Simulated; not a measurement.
**K⁺ in [Ar]: an all-electron calculation**

What are the levels of the potassium ion K+, how large are its shells, and how does its energy divide?

Method: scalar-relativistic Kohn-Sham, LDA (Slater exchange, Perdew-Wang correlation), spin-polarised, spherical densities, finite nucleus. Code: a radial shooting solver on a logarithmic mesh, Libxc functionals.

## (1) The system

| Item | Value |
| --- | --- |
| element | potassium (Z = 19) |
| charge | +1 |
| electrons | 18 |
| configuration | [Ar] |
| nuclear rms radius | 3.4349 fm |

The outer shells:

K⁺
```
[Ne] core
3s [↑↓]
3p [↑↓][↑↓][↑↓]
```

## (2) The calculation

Input:

```text
Z 19
configuration [Ar]
relativity scalar-relativistic
functional lda,pw
spin polarised
nucleus finite rms 3.4349 fm
c 137.035999084
```

Command:

```console
python run_ks.py task.json out
```

The same process makes all the runs of this session.

**Question.** What will this run give?

**Answer**, as computed:

```
                        quantity                   value
                    total energy      -600.39599 hartree
exchange-correlation share of it                  5.28 %
                            −T/E                  1.0053
          highest occupied level          3p, -24.973 eV
    most extended occupied level  3p up, <r> = 1.43 bohr
 radius at density 0.001 e/bohr³               3.31 bohr
    maxima of the radial density                       3
         ionisation energy, NIST        31.625 (exp.) eV
```

What this shows: 3 principal shells are occupied and 3 maxima appear in the radial density. −T/E is 1.005: with relativity the kinetic term as defined here no longer equals −E. The top level binds by 24.973 eV, 79 % of the NIST ionisation energy of 31.625 eV; the potential of a semilocal functional falls off too fast, so its top eigenvalue is too shallow. 

**Sources of the measured values.**

From NIST: ionisation energy of K⁺ 31.625 eV.

Cost: the run behind this took 0.13 s of wall time on one thread (processor not recorded).
